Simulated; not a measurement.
# Ba2FeWO6: a trial structure relaxed, part 2 of 2

Where does Ba2FeWO6 go from the start given, structure reported for this formula (I4/m, No. 87)?

DFT PBE, scalar-relativistic, plane waves, PAW. The steps go on from the part before.

### 4 The relaxation

Contents of input.yaml:

```yaml
crystal:
  lattice:
    - [0.0, 4.0786636423, 4.0786636423]
    - [4.0786636423, 0.0, 4.0786636423]
    - [4.0786636423, 4.0786636423, 0.0]
  atoms:
    - { symbol: Ba, position: [0.75, 0.75, 0.75] }
    - { symbol: Ba, position: [0.25, 0.25, 0.25] }
    - { symbol: Fe, position: [0.5, 0.5, 0.5], spin: 3.85 }
    - { symbol: W, position: [0.0, 0.0, 0.0] }
    - { symbol: O, position: [0.2396551147, 0.7603448853, 0.2396551147] }
    - { symbol: O, position: [0.2396551147, 0.7603448853, 0.7603448853] }
    - { symbol: O, position: [0.7603448853, 0.2396551147, 0.7603448853] }
    - { symbol: O, position: [0.7603448853, 0.2396551147, 0.2396551147] }
    - { symbol: O, position: [0.2396551147, 0.2396551147, 0.7603448853] }
    - { symbol: O, position: [0.7603448853, 0.7603448853, 0.2396551147] }
basis:
  ecutwfc: 420
kpoints:
  mp_grid: { grid: [8, 8, 8] }
hamiltonian:
  xc: pbe
scf:
  occupations: { method: gaussian, width: 0.1 }
output:
  forces: true
  stress: true
  eigenvalues: true
  populations: true
magnetization:
  spin_polarized: true
relax:
  adjacent_minimum: "off"
  f_tol: 0.01
  max_steps: 80
  cell: { stress_tol: 0.05 }
```

Started as:

```console
$ dft run input.yaml --threads 1 --pin off --max-ram 2560MiB --backend cpu --events-out ev --progress --plain --runs-dir out
```

What it wrote, cut to the lines that bear on the results:

```text
Warning: RAYON_NUM_THREADS=1 ignored (pool sized by the plan → 1); use --threads N
[...]
Pseudopotentials: kind: paw
Pseudopotential: Ba, paw, valence charge 10, recommended cutoff 420 eV (normal), Ba.paw
Pseudopotential: Fe, paw, valence charge 16, recommended cutoff 420 eV (normal), Fe.paw
Pseudopotential: W, paw, valence charge 14, recommended cutoff 420 eV (normal), W.paw
Pseudopotential: O, paw, valence charge 6, recommended cutoff 420 eV (normal), O.paw
Functional definition: PBE
[...]
Crystal: 10 atoms, lattice volume = 135.701 Å³
Basis set: ecut = 420 eV, 2685 PW (Γ), exchange–correlation on 80×80×80 points (8 copies of the dense FFT grid, shifted against one another)
Bands: 55, of which v1, the nominal top of the filled ones, is band 43 counted from 1 (42 counted from 0)
Symmetry: 48 space group operations
Space group: Fm-3m (ITA 225), of the structure as read, at distance tolerance 5.1e-5 Å
[...]
    - { symbol: O, position: [0.23959372084980274, 0.7604062791501975, 0.2395937208498028] }
    - { symbol: O, position: [0.2395937208498029, 0.7604062791501973, 0.7604062791501972] }
    - { symbol: O, position: [0.7604062791501973, 0.2395937208498029, 0.7604062791501972] }
    - { symbol: O, position: [0.7604062791501975, 0.23959372084980274, 0.2395937208498028] }
    - { symbol: O, position: [0.23959372084980274, 0.23959372084980274, 0.7604062791501975] }
    - { symbol: O, position: [0.7604062791501973, 0.7604062791501973, 0.2395937208498029] }
--- Löwdin populations: 10 sites ---
  site symbol       q [e]    m [muB]
     0     Ba      8.2524    -0.0030
     1     Ba      8.2524    -0.0030
     2     Fe     14.7613     3.6316
     3      W     12.3922    -0.1682
     4      O      6.9218     0.0922
     5      O      6.9218     0.0922
     6      O      6.9218     0.0922
     7      O      6.9218     0.0922
     8      O      6.9218     0.0922
     9      O      6.9218     0.0922
  spilling = 0.009431 (of n_electrons = 86.000000)
```

Run time: 93 s. Hardware: 1 thread of Arm Neoverse V2, shared host; peak memory 0.68 GiB.

Step by step:

```csv
step,energy from step 1 (eV/cell),largest force component (eV/Å),pressure (GPa),volume (Å³)
1,0.0000,0.0154,0.04,135.70
2,0.0002,0.0057,0.00,135.77
3,0.0001,0.0057,0.00,135.77
```

Step 1 is the start. Step 3 repeats the geometry before it on a plane-wave basis chosen anew for that cell, so its energy need not be comparable with the rows above.

Lengths and angles in the start's conventional setting:

|  | before | after | change |
| --- | --- | --- | --- |
| a (Å) | 8.157 | 8.159 | 0.0 % |
| b (Å) | 8.157 | 8.159 | 0.0 % |
| c (Å) | 8.157 | 8.159 | 0.0 % |
| volume (Å³/atom) | 13.57 | 13.58 | 0.0 % |
| shortest distance (Å) | 1.955 | 1.955 | 0.0 % |
| space group (0.01 Å) | Fm-3m | Fm-3m | same |

Forces and stress were held to the start's 48 operations: a distortion of lower symmetry was not tested.

By site:

```csv
atom,moment in the atom's sphere (μB),Löwdin electrons
Ba1,0.00,8.25
Ba2,0.00,8.25
Fe3,3.50,14.76
W4,-0.07,12.39
O5,0.07,6.92
O6,0.07,6.92
O7,0.07,6.92
O8,0.07,6.92
O9,0.07,6.92
O10,0.07,6.92
```

The Löwdin counts miss 0.81 of the 86 electrons, which the atomic orbitals do not span, so they are no charges.

### 5 Changed: occupations.method tetrahedron, n_extra_bands 8, chi_scale 0.0, width left out

Contents of input.yaml:

```yaml
crystal:
  lattice:
    - [0.0, 4.0793026265, 4.0793026265]
    - [4.0793026265, 0.0, 4.0793026265]
    - [4.0793026265, 4.0793026265, 0.0]
  atoms:
    - { symbol: Ba, position: [0.75, 0.75, 0.75] }
    - { symbol: Ba, position: [0.25, 0.25, 0.25] }
    - { symbol: Fe, position: [0.5, 0.5, 0.5], spin: 3.85 }
    - { symbol: W, position: [0.0, 0.0, 0.0] }
    - { symbol: O, position: [0.2395937208, 0.7604062792, 0.2395937208] }
    - { symbol: O, position: [0.2395937208, 0.7604062792, 0.7604062792] }
    - { symbol: O, position: [0.7604062792, 0.2395937208, 0.7604062792] }
    - { symbol: O, position: [0.7604062792, 0.2395937208, 0.2395937208] }
    - { symbol: O, position: [0.2395937208, 0.2395937208, 0.7604062792] }
    - { symbol: O, position: [0.7604062792, 0.7604062792, 0.2395937208] }
basis:
  ecutwfc: 420
kpoints:
  mp_grid: { grid: [8, 8, 8] }
hamiltonian:
  xc: pbe
scf:
  occupations: { method: tetrahedron }
  n_extra_bands: 8
  initial_density: { chi_scale: 0.0 }
output:
  forces: true
  eigenvalues: true
  stress: true
magnetization:
  spin_polarized: true
```

Started as:

```console
$ dft run input.yaml --threads 1 --pin off --max-ram 2560MiB --backend cpu --events-out ev --progress --plain --runs-dir out
```

What it wrote, cut to the lines that bear on the results:

```text
Warning: output.forces, output.stress, relax.cell or npt_langevin: where a Kohn–Sham band that disperses or a degenerate level is filled in part under the method tetrahedron, the forces or the stress that this run publishes need not agree with its energy (scf.occupations.method in the [...]
Warning: the band count 51 (scf.n_extra_bands) hosts the net moment |M| = 3.8500 μB (N_el = 86) but caps the reachable moment at 2·n_bands − N_el = 16.0000 μB, below the 55 bands that the automatic rule leaves for it — a moment growing past the seed, or the majority channel's smearing [...]
Warning: RAYON_NUM_THREADS=1 ignored (pool sized by the plan → 1); use --threads N
scf.n_extra_bands = 8 over 43 filled bands (N_el = 86.0): the run solves 51 bands
[...]
Pseudopotentials: kind: paw
Pseudopotential: Ba, paw, valence charge 10, recommended cutoff 420 eV (normal), Ba.paw
Pseudopotential: Fe, paw, valence charge 16, recommended cutoff 420 eV (normal), Fe.paw
Pseudopotential: W, paw, valence charge 14, recommended cutoff 420 eV (normal), W.paw
Pseudopotential: O, paw, valence charge 6, recommended cutoff 420 eV (normal), O.paw
Functional definition: PBE
[...]
this state was not tested for a lower state beside it, because cold or Methfessel-Paxton smearing, or corrected tetrahedra, fill the levels in a way that the test cannot read (fill_not_monotonic; see scf.lower_state_search)
SCF converged after 17 iterations
Magnetization: 4.0000 μB (45.0000 up, 41.0000 down)
Absolute magnetization: 4.4093 μB (∫|ρ↑−ρ↓|, with the PAW one-centre terms)
Spin contamination: 0.1522 ħ² per cell (⟨S²⟩ above its minimum at these occupations)
[...]
Free energy (F): -30177.868201 eV
[...]
E sigma→0 (E₀):  -30177.868201 eV
Entropy (-TS):   -0.000048 eV (-0.005 meV/atom)
Fermi energy:    12.595961 eV
[...]
--- Forces (eV/Å), atoms counted from 1 ---
  atom   1  Ba    -0.00000000     0.00000000    -0.00000000
  atom   2  Ba    -0.00000000     0.00000000     0.00000000
  atom   3  Fe     0.00000000    -0.00000000     0.00000000
  atom   4  W      0.00000000    -0.00000000    -0.00000000
  atom   5  O      0.00000000    -0.00506592     0.00000000
  atom   6  O      0.00506592     0.00000000    -0.00000000
  atom   7  O     -0.00000000     0.00506592     0.00000000
  atom   8  O     -0.00506592    -0.00000000    -0.00000000
[...]
--- Stress (GPa, compression-positive) ---
       -0.000547       0.000000       0.000000
       -0.000000      -0.000547       0.000000
       -0.000000       0.000000      -0.000547
  P = ⅓ Tr σ = -0.0005 GPa (-0.005 kbar)
--- Band table (eV; the first three rows and the last of 58) ---
[...]
```

Run time: 40 s. Hardware: 1 thread of Arm Neoverse V2, shared host; peak memory 0.63 GiB.

```csv
run,ending,energy change,pressure (GPa),gap (eV),abs. moment (μB),force (eV/Å),cycles,time
step 4,converged,0,0.0,0.00,4.41,0.01,-,93 s
variant,converged,+0.3 meV/atom (σ→0),0.0,0.00,4.41,0.01,17,40 s
```

Changing the smearing, band count and start leaves the energy as it was (+0.3 meV/atom).

### 6 Results

What follows sums up all 2 parts. Changes of volume or cell count from the first structure of part 1.

Formation energies count from the elements, computed with the same settings in runs not shown here.

```
                          quantity                                                                      value
               cell (conventional)  a = 8.159 Å, b = 8.159 Å, c = 8.159 Å, α = 90.00°, β = 90.00°, γ = 90.00°
                       space group                                                            Fm-3m (No. 225)
                            volume                                                              13.58 Å³/atom
                   gap on the mesh                                                               none (metal)
formation energy from the elements                                                             -2.367 eV/atom
                    largest moment                                                                    3.50 μB
```

In words: The structure ended in another space group than at the start: I4/m to Fm-3m. With -2.37 eV/atom it lies under the elements, which doesn't yet make it stable against other compounds of them. Spin-orbit coupling is left out for W. With one magnetic atom in the cell only ferromagnetic order fits, and no U was applied, so an antiferromagnetic state was not tested. Without a U such compounds often come out metallic though many are antiferromagnetic insulators.
